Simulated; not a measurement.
# TiNbB2 (Amm2): settings compared

One crystal, TiNbB2, is run at these levels: PBEsol, PBEsol+D3(BJ), PBEsol+D3(BJ)-ATM, PBEsol+D4; tasks: relaxation of cell and atoms.

Everything below comes from runs of the program. Logs are shortened: lines on timing, memory, paths and dates and some standing lists are left out, and cuts for length are marked.

**1. The crystal as given**

Symmetry: Amm2, No. 38, orthorhombic system. Conventional cell: a = 3.100 Å, b = 3.297 Å, c = 8.664 Å, α = 90.00°, β = 90.00°, γ = 90.00°. Around Nb (site symmetry mm2) lie 7 B at 2.39 to 2.56 Å. Ti (site symmetry mm2) is surrounded by 7 B at 2.38 to 2.59 Å. B (site symmetry mm2) has 2 B at 1.84 Å as nearest neighbours. B (site symmetry mm2) is surrounded by 2 B at 1.84 Å.

The cell comes from a database or a generator and needn't be the stable form of this composition.

**2. Relaxation of cell and atoms, PBEsol**

Contents of input.yaml:

```yaml
crystal:
  lattice:
    - [3.1004604, 0.0, 0.0]
    - [0.0, 1.64838668, 4.33209582]
    - [0.0, -1.64838668, 4.33209582]
  atoms:
    - { symbol: Nb, position: [0.5, 0.85360459, 0.85360459] }
    - { symbol: Ti, position: [0.0, 0.14451185, 0.14451185] }
    - { symbol: B, position: [0.0, 0.44347223, 0.44347223] }
    - { symbol: B, position: [0.5, 0.55841133, 0.55841133] }
hamiltonian:
  xc: pbesol
  pseudopotentials: { kind: paw }
kpoints:
  mp_grid: { grid: [9, 9, 9] }
scf:
  occupations: { method: fermi_dirac, width: 0.05 }
output:
  forces: true
  stress: true
  eigenvalues: true
relax:
  f_tol: 0.01
  max_steps: 40
  cell: { stress_tol: 0.05 }
```

Potentials or basis: built-in PAW.

Launch:

```console
$ dft run input.yaml --threads 2 --pin off --max-ram 5632MiB --backend cpu --events-out ev --progress --plain --runs-dir out
```

The program printed:

```text
Warning: RAYON_NUM_THREADS=2 ignored (pool sized by the plan → 2); use --threads N
Engine: dft, x86_64-unknown-linux-gnu
Pseudopotentials: kind: paw
Pseudopotential: Nb, paw, valence charge 13, recommended cutoff 420 eV (normal), Nb.paw
Pseudopotential: Ti, paw, valence charge 12, recommended cutoff 420 eV (normal), Ti.paw
Pseudopotential: B, paw, valence charge 3, recommended cutoff 420 eV (normal), B.paw
Functional definition: PBEsol
  exchange = pbesol_x
  correlation = pbesol_c
Crystal: 4 atoms, lattice volume = 44.281 Å³
Basis set: ecut = 420 eV, 861 PW (Γ), exchange–correlation on 48×64×64 points (8 copies of the dense FFT grid, shifted against one another)
Bands: 20, of which v1, the nominal top of the filled ones, is band 16 counted from 1 (15 counted from 0)
Symmetry: 4 space group operations
Space group: Amm2 (ITA 38), of the structure as read, at distance tolerance 3.5e-5 Å
k-points: 125 of 729 (time reversal used)
Non-local potential: Nb, projectors of the file, l = 0: 3, l = 1: 2, l = 2: 2, l = 3: 1
Non-local potential: Ti, projectors of the file, l = 0: 3, l = 1: 2, l = 2: 3, l = 3: 1
Non-local potential: B, projectors of the file, l = 0: 2, l = 1: 2, l = 2: 1
PAW form: soft (Blöchl's): semilocal exchange-correlation on the pseudo side does not see the compensation charge
PAW frozen core: Nb, regenerated for the run's functional, and the local potential with it (the file was generated under x = pbe(κ = 0.804, μ = 0.2195149727645171), c = pbe(β = 0.06672455060314922))
PAW frozen core: Ti, regenerated for the run's functional, and the local potential with it (the file was generated under x = pbe(κ = 0.804, μ = 0.2195149727645171), c = pbe(β = 0.06672455060314922))
PAW frozen core: B, regenerated for the run's functional, and the local potential with it (the file was generated under x = pbe(κ = 0.804, μ = 0.2195149727645171), c = pbe(β = 0.06672455060314922))
PAW one-centre angular grid: Nb, 590 points (default); XC on 64 Gauss nodes
PAW one-centre angular grid: Ti, 590 points (default); XC on 64 Gauss nodes
PAW one-centre angular grid: B, 110 points (default); XC on 64 Gauss nodes
Initial density: superposition of atomic densities (neutral atoms: chi_scale 0, normalization atom), corrected by the library's trained network
Initial wavefunctions: pseudopotential atomic-orbital guess
Functional: x = pbesol(κ = 0.804, μ = 0.12345679012345678), c = pbesol(β = 0.046)
SCF iter   1: F=—  HF=-7278.184390 eV  |F-HF|=—  |Δ(HF+E_count)|=         —  Δρ=6.83e-3  dr2=2.75e-2  ethr=1.77e-3  ⟨swp⟩=5.4  Hψ=10427  notcnv=0
preconditioner: auto → Kerker (q_TF=auto, 2.571 Å⁻¹)  [metal: Δε(μ)=0.001 eV  Ē_g=6.057 eV  σ=0.050 eV  W_gap=0.00  n_scr=12 (ndim 8)  ℏωp=21.6 eV  f_vac=0.000  D(μ)=1.75/eV (n_scr^D=12)]
SCF iter   2: F=—  HF=-7278.179471 eV  |F-HF|=—  |Δ(HF+E_count)|=   4.92e-3  Δρ=3.69e-3  dr2=8.79e-3  ethr=8.86e-5  ⟨swp⟩=2.0  Hψ=4025  notcnv=0  defer=4
SCF iter   3: F=—  HF=-7278.177172 eV  |F-HF|=—  |Δ(HF+E_count)|=   2.30e-3  Δρ=4.82e-4  dr2=1.78e-4  ethr=2.84e-5  ⟨swp⟩=2.0  Hψ=3547  notcnv=0  defer=4
SCF iter   4: F=—  HF=-7278.177124 eV  |F-HF|=—  |Δ(HF+E_count)|=   4.80e-5  Δρ=1.27e-4  dr2=9.66e-6  ethr=5.76e-7  ⟨swp⟩=2.0  Hψ=3303  notcnv=0  defer=4
SCF iter   5: F=—  HF=-7278.177126 eV  |F-HF|=—  |Δ(HF+E_count)|=   2.56e-6  Δρ=2.54e-5  dr2=2.89e-7  ethr=3.12e-8  ⟨swp⟩=2.0  Hψ=3263  notcnv=0  defer=4
SCF iter   6: F=-7278.177126 eV  HF=-7278.177126 eV  |F-HF|=9.29e-9  |Δ(HF+E_count)|=   6.01e-8  Δρ=5.60e-6  dr2=1.36e-8  ethr=3.23e-10  ⟨swp⟩=5.0  Hψ=9800  notcnv=0
SCF 1 converged in 6 iterations: F = -7278.177126 eV  dr2 = 1.36e-8
relax step   1: F+E_penalty+E_count = -7278.17712618 eV  Δ(F+E_penalty+E_count) = +0.000e0 eV  max|allowed force component| = 1.545e-1 eV/Å  Δτ_max = 0.0000 Å  P = -5.942 GPa  Ω = 44.281 Å³  (6 SCF iters, dr2 threshold 1.00e-7 eV, accepted)
Crystal: 4 atoms, lattice volume = 42.536 Å³
Basis set: ecut = 420 eV, 825 PW (Γ), exchange–correlation on 48×64×64 points (8 copies of the dense FFT grid, shifted against one another)
Initial density: handed on by an earlier stage of this run
Initial wavefunctions: those handed on with the density
iter 1 solved again at ethr=7.47e-5 eV; its pass at ethr=3.10e-3 eV (dr2=2.32e-2 eV) is discarded
SCF iter   1: F=—  HF=-7278.195291 eV  |F-HF|=—  |Δ(HF+E_count)|=         —  Δρ=5.65e-3  dr2=2.31e-2  ethr=7.47e-5  ⟨swp⟩=1.0  Hψ=15237  notcnv=0
preconditioner: auto → Kerker (q_TF=auto, 2.588 Å⁻¹)  [metal: Δε(μ)=0.005 eV  Ē_g=6.289 eV  σ=0.050 eV  W_gap=0.03  n_scr=12 (ndim 8)  ℏωp=22.1 eV  f_vac=0.000  D(μ)=1.73/eV (n_scr^D=12)]
SCF iter   2: F=—  HF=-7278.190900 eV  |F-HF|=—  |Δ(HF+E_count)|=   4.39e-3  Δρ=2.95e-3  dr2=5.92e-3  ethr=7.44e-5  ⟨swp⟩=2.0  Hψ=2845  notcnv=0
SCF iter   3: F=—  HF=-7278.189459 eV  |F-HF|=—  |Δ(HF+E_count)|=   1.44e-3  Δρ=4.00e-4  dr2=7.55e-5  ethr=1.91e-5  ⟨swp⟩=2.0  Hψ=3373  notcnv=0
SCF iter   4: F=—  HF=-7278.189447 eV  |F-HF|=—  |Δ(HF+E_count)|=   1.26e-5  Δρ=7.76e-5  dr2=3.53e-6  ethr=2.43e-7  ⟨swp⟩=2.2  Hψ=3476  notcnv=0
[... 32 lines left out ...]
relax step   4: F+E_penalty+E_count = -7278.19930251 eV  Δ(F+E_penalty+E_count) = -7.094e-5 eV  max|allowed force component| = 1.078e-2 eV/Å  Δτ_max = 0.0007 Å  P = -0.054 GPa  Ω = 43.203 Å³  energy of the carried Pulay correction = +7.493e-4 eV  (6 SCF iters, dr2 threshold 2.14e-7 eV, accepted)
Crystal: 4 atoms, lattice volume = 43.195 Å³
iter 1 solved again at ethr=1.03e-7 eV; its pass at ethr=3.10e-3 eV (dr2=3.19e-5 eV) is discarded
SCF iter   1: F=—  HF=-7278.199319 eV  |F-HF|=—  |Δ(HF+E_count)|=         —  Δρ=1.68e-4  dr2=3.16e-5  ethr=1.03e-7  ⟨swp⟩=1.2  Hψ=12666  notcnv=0
preconditioner: auto → Kerker (q_TF=auto, 2.582 Å⁻¹)  [metal: Δε(μ)=0.005 eV  Ē_g=6.178 eV  σ=0.050 eV  W_gap=0.03  n_scr=12 (ndim 8)  ℏωp=21.9 eV  f_vac=0.000  D(μ)=1.72/eV (n_scr^D=12)]
SCF iter   2: F=—  HF=-7278.199320 eV  |F-HF|=—  |Δ(HF+E_count)|=   1.05e-6  Δρ=9.30e-5  dr2=1.03e-5  ethr=1.02e-7  ⟨swp⟩=1.0  Hψ=2501  notcnv=0
SCF iter   3: F=—  HF=-7278.199318 eV  |F-HF|=—  |Δ(HF+E_count)|=   2.30e-6  Δρ=1.24e-5  dr2=1.47e-7  ethr=3.32e-8  ⟨swp⟩=2.0  Hψ=3262  notcnv=0
iter 4 did not close the SCF: its close was put off for the readings that it lacked (scf_convergence_deferred on its scf_iter line)
SCF iter   4: F=-7278.199318 eV  HF=-7278.199318 eV  |F-HF|=2.88e-9  |Δ(HF+E_count)|=   4.74e-8  Δρ=2.80e-6  dr2=4.34e-9  ethr=4.74e-10  ⟨swp⟩=2.0  Hψ=3392  notcnv=0
iter 5 did not close the SCF: its close was put off for the readings that it lacked (scf_convergence_deferred on its scf_iter line)
SCF iter   5: F=-7278.199318 eV  HF=-7278.199318 eV  |F-HF|=8.19e-11  |Δ(HF+E_count)|=   1.21e-9  Δρ=6.26e-7  dr2=1.27e-10  ethr=1.40e-11  ⟨swp⟩=2.5  Hψ=3999  notcnv=0
SCF iter   6: F=-7278.199318 eV  HF=-7278.199318 eV  |F-HF|=1.82e-12  |Δ(HF+E_count)|=  3.82e-11  Δρ=1.28e-7  dr2=6.56e-12  ethr=1.00e-12  ⟨swp⟩=1.0  Hψ=7354  notcnv=0
SCF 5 converged in 6 iterations: F = -7278.199318 eV  dr2 = 6.56e-12
relax step   5: F+E_penalty+E_count = -7278.19931809 eV  Δ(F+E_penalty+E_count) = -1.558e-5 eV  max|allowed force component| = 2.250e-3 eV/Å  Δτ_max = 0.0008 Å  P = +0.000 GPa  Ω = 43.195 Å³  energy of the carried Pulay correction = +7.556e-4 eV  (6 SCF iters, dr2 threshold 3.17e-8 eV, accepted)
Initial wavefunctions: pseudopotential atomic-orbital guess (no wavefunctions were taken with the density)
iter 1 solved again at ethr=4.49e-8 eV; its pass at ethr=3.10e-3 eV (dr2=1.39e-5 eV) is discarded
SCF iter   1: F=—  HF=-7278.198619 eV  |F-HF|=—  |Δ(HF+E_count)|=         —  Δρ=4.42e-5  dr2=1.00e-7  ethr=4.49e-8  ⟨swp⟩=3.0  Hψ=16860  notcnv=0
preconditioner: auto → Kerker (q_TF=auto, 2.582 Å⁻¹)  [metal: Δε(μ)=0.006 eV  Ē_g=6.177 eV  σ=0.050 eV  W_gap=0.03  n_scr=12 (ndim 8)  ℏωp=21.9 eV  f_vac=0.000  D(μ)=1.72/eV (n_scr^D=12)]
SCF iter   2: F=—  HF=-7278.198623 eV  |F-HF|=—  |Δ(HF+E_count)|=   4.12e-6  Δρ=2.37e-5  dr2=2.72e-8  ethr=3.23e-10  ⟨swp⟩=2.4  Hψ=3889  notcnv=0
SCF iter   3: F=—  HF=-7278.198623 eV  |F-HF|=—  |Δ(HF+E_count)|=   5.60e-8  Δρ=1.15e-6  dr2=1.60e-10  ethr=8.78e-11  ⟨swp⟩=2.5  Hψ=3856  notcnv=0
iter 4 did not close the SCF: its close was put off for the readings that it lacked (scf_convergence_deferred on its scf_iter line)
SCF iter   4: F=-7278.198623 eV  HF=-7278.198623 eV  |F-HF|=3.64e-12  |Δ(HF+E_count)|=  7.00e-11  Δρ=1.38e-7  dr2=9.21e-12  ethr=1.00e-12  ⟨swp⟩=1.6  Hψ=2847  notcnv=0
iter 5 did not close the SCF: its close was put off for the readings that it lacked (scf_convergence_deferred on its scf_iter line)
SCF iter   5: F=-7278.198623 eV  HF=-7278.198623 eV  |F-HF|=9.09e-13  |Δ(HF+E_count)|=  9.09e-13  Δρ=2.48e-8  dr2=2.46e-13  ethr=1.00e-12  ⟨swp⟩=1.0  Hψ=2500  notcnv=0
iter 6 did not close the SCF: its close was put off for the readings that it lacked (scf_convergence_deferred on its scf_iter line)
SCF iter   6: F=-7278.198623 eV  HF=-7278.198623 eV  |F-HF|=1.82e-12  |Δ(HF+E_count)|=  2.73e-12  Δρ=5.23e-9  dr2=7.24e-15  ethr=1.00e-12  ⟨swp⟩=1.0  Hψ=2500  notcnv=0
iter 7 did not close the SCF: its close was put off for the readings that it lacked (scf_convergence_deferred on its scf_iter line)
SCF iter   7: F=-7278.198623 eV  HF=-7278.198623 eV  |F-HF|=2.73e-12  |Δ(HF+E_count)|=  4.55e-12  Δρ=1.58e-9  dr2=1.05e-15  ethr=1.00e-12  ⟨swp⟩=1.0  Hψ=2500  notcnv=0
SCF iter   8: F=-7278.198623 eV  HF=-7278.198623 eV  |F-HF|=1.82e-12  |Δ(HF+E_count)|=  4.55e-12  Δρ=3.46e-10  dr2=6.52e-17  ethr=1.00e-12  ⟨swp⟩=1.0  Hψ=5500  notcnv=0
SCF 6 converged in 8 iterations: F = -7278.198623 eV  dr2 = 6.52e-17
relax step   6: F+E_penalty+E_count = -7278.19862286 eV  Δ(F+E_penalty+E_count) = +6.952e-4 eV  max|allowed force component| = 2.552e-3 eV/Å  Δτ_max = 0.0000 Å  P = -0.019 GPa  Ω = 43.195 Å³  stress off target by 4.98e-2 GPa  SCF on the basis re-selected at this cell (its energy is not comparable with the rows above)  (8 SCF iters)
basis re-selected at this cell: Δ(F+E_penalty+E_count) = +6.952e-4 eV, ΔP = -0.019 GPa vs the last step (what re-selecting the basis moved, of the pressure what is left beyond the Pulay correction that the steps carried, after the strain that the cell walked since its last selection, with what the two solves' SCF thresholds leave and, on support functions, any second-order correction that the steps lacked; it is no measure of the basis error at this ecutwfc). This SCF's stress stands 4.98e-2 GPa from its target on what of the cell is left free (relax.cell.stress_tol is 5.00e-2 GPa) and its largest allowed force component is 2.55e-3 eV/Å (relax.f_tol is 1.00e-2 eV/Å): within both
SCF converged after 8 iterations
Free energy (F): -7278.198623 eV
Harris-Foulkes:  -7278.198623 eV  (|F-HF|=1.82e-12)
Internal energy: -7278.184692 eV  (E = F + TS)
E sigma→0 (E₀):  -7278.191658 eV
Entropy (-TS):   -0.013931 eV (-3.483 meV/atom)
Fermi energy:    15.950435 eV
--- Per-component energies (eV) ---
  E_band       = -156.599996
  E_kinetic    = 768.851498
  E_local      = -1466.122091  (includes V_loc(G=0)·N_el)
  E_nonlocal   = 150.078921
  E_hartree    = 544.552779
  E_xc         = -338.793085
  E_vxc        = -415.038229  (∫ρ·V_xc dr)
  E_paw        = -4190.351598  (= ΣΔE_a)
  E_vpaw       = -283.475768  (= ΣTr[D̂ρ^β])
  E_aug_tail   = 0.000115  (compensation charges beyond the density's cutoff)
  E_ewald      = -2746.758747
  E_core_change = 0.357515  (= ΣΔE_core)
  E_smearing   = -0.013931  (= −TS)
  E_closure    = 0.000000  (closes the sum)
  Σ components = -7278.198623   (vs F -7278.198623, Δ=0.00e0)
--- Forces (eV/Å), atoms counted from 1 ---
  atom   1  Nb    -0.00000000    -0.00000000     0.00197275
  atom   2  Ti     0.00000000     0.00000000     0.00209158
  atom   3  B      0.00000000     0.00000000    -0.00255239
  atom   4  B     -0.00000000    -0.00000000    -0.00151190
  max |Σ_I F_I| component: 3.85e-8 eV/Å
--- Stress (GPa, compression-positive) ---
       -0.016802       0.000000      -0.000000
        0.000000      -0.049763      -0.000000
       -0.000000      -0.000000       0.009924
  P = ⅓ Tr σ = -0.0189 GPa (-0.189 kbar)
--- Band table (eV; the first three rows and the last of 125) ---
  k-point 0: bands = ["-39.9869", "-38.1890", "-16.4603", "-16.3726", "-16.2413", "-14.3275", "-14.2727", "-14.0545", "4.8248", "10.0148", "13.2262", "13.4118", "13.8072", "13.9639", "15.9752", "16.9697", "17.5024", "18.0367", "18.8123", "18.9055"]
  k-point 1: bands = ["-39.9850", "-38.1867", "-16.4561", "-16.3920", "-16.2382", "-14.3395", "-14.2992", "-14.0522", "5.0001", "10.1627", "12.3101", "13.4942", "13.9254", "14.5915", "16.1896", "16.8652", "16.8892", "17.6795", "18.6308", "19.6883"]
  k-point 2: bands = ["-39.9802", "-38.1809", "-16.4544", "-16.4328", "-16.2303", "-14.4178", "-14.3156", "-14.0464", "5.4556", "10.4700", "11.5120", "13.6618", "13.6904", "14.9135", "16.3813", "16.4278", "17.1687", "17.1942", "18.1433", "20.0751"]
  k-point 124: bands = ["-39.9589", "-38.1462", "-16.5040", "-16.4339", "-16.3609", "-14.4978", "-14.2997", "-14.2485", "7.6437", "8.6728", "12.0394", "12.7409", "14.3360", "14.4798", "15.8320", "15.9332", "16.0932", "17.0266", "18.5178", "19.1218"]
--- Relaxed structure (5 steps of the walk, 5 accepted, 1 SCFs on fresh bases) ---
  F+E_penalty+E_count = -7278.19862286 eV   max|allowed force component| = 2.552e-3 eV/Å   (the final SCF, on the basis selected at the relaxed cell)
  cell:  # Å, volume = 43.1945 Å³
    - [3.083699338706798, -1.8566138301395567e-33, -7.75209232796314e-18]
    - [-1.0831554813673218e-17, 1.6323805608665958, 4.290473776434621]
    - [-1.0831554813673215e-17, -1.6323805608665958, 4.290473776434621]
  atoms:
    - { symbol: Nb, position: [0.5, 0.8540451220820509, 0.8540451220820509] }
    - { symbol: Ti, position: [-1.1448142685327337e-19, 0.14426585193903835, 0.14426585193903835] }
    - { symbol: B, position: [-3.6438472076428897e-19, 0.4426892389313531, 0.4426892389313531] }
    - { symbol: B, position: [0.5, 0.5589997870475576, 0.5589997870475576] }
```

Run time: 33 s. Hardware: 2 threads of Intel Xeon Platinum 8259CL at 2.50GHz (Skylake/Cascade Lake), shared host; peak memory 0.52 GiB.

Results:

* Free energy: -7278.1986 eV
* Relaxed volume: 10.80 Å³/atom
* Relaxed cell: a = 3.084 Å, b = 4.591 Å, c = 4.591 Å, α = 41.66°, β = 90.00°, γ = 90.00°
* Space group after relaxing (to 0.05 Å): Amm2 (No. 38)
* Energy gained by relaxing: 5.4 meV/atom
* Ionic steps: 6
* Pressure after relaxing: 0.0 GPa
* Band gap on the k mesh: none (metal or under the smearing width)

Forces in eV/Å, atoms in the order of the input:
```
Nb   0.000  0.000  0.002
Ti   0.000  0.000  0.002
B    0.000  0.000 -0.003
B    0.000  0.000 -0.002
```

Step by step:
| step | energy change (eV) | largest force (eV/Å) | volume (Å³) |
| --- | --- | --- | --- |
| 1 | 0.0000 | 0.1546 | 44.28 |
| 2 | -0.0123 | 0.2168 | 42.54 |
| 3 | -0.0221 | 0.0225 | 43.22 |
| 4 | -0.0222 | 0.0108 | 43.20 |
| 5 | -0.0222 | 0.0022 | 43.19 |
| 6 | -0.0215 | 0.0026 | 43.19 |

Final structure:
```yaml
crystal:
  lattice:
    - [3.08370, 0.00000, 0.00000]
    - [0.00000, 1.63238, 4.29047]
    - [0.00000, -1.63238, 4.29047]
  atoms:
    - { symbol: Nb, position: [0.50000, 0.85405, 0.85405] }
    - { symbol: Ti, position: [0.00000, 0.14427, 0.14427] }
    - { symbol: B, position: [0.00000, 0.44269, 0.44269] }
    - { symbol: B, position: [0.50000, 0.55900, 0.55900] }
```

Caveat: the plane-wave basis is chosen anew once the cell has moved, so the energies of steps on either side of that aren't comparable; the PAW data sets come from PBE, with cores solved anew for the run's functional, which leaves a small shift of forces and pressure.

[end of part 1 of 2]
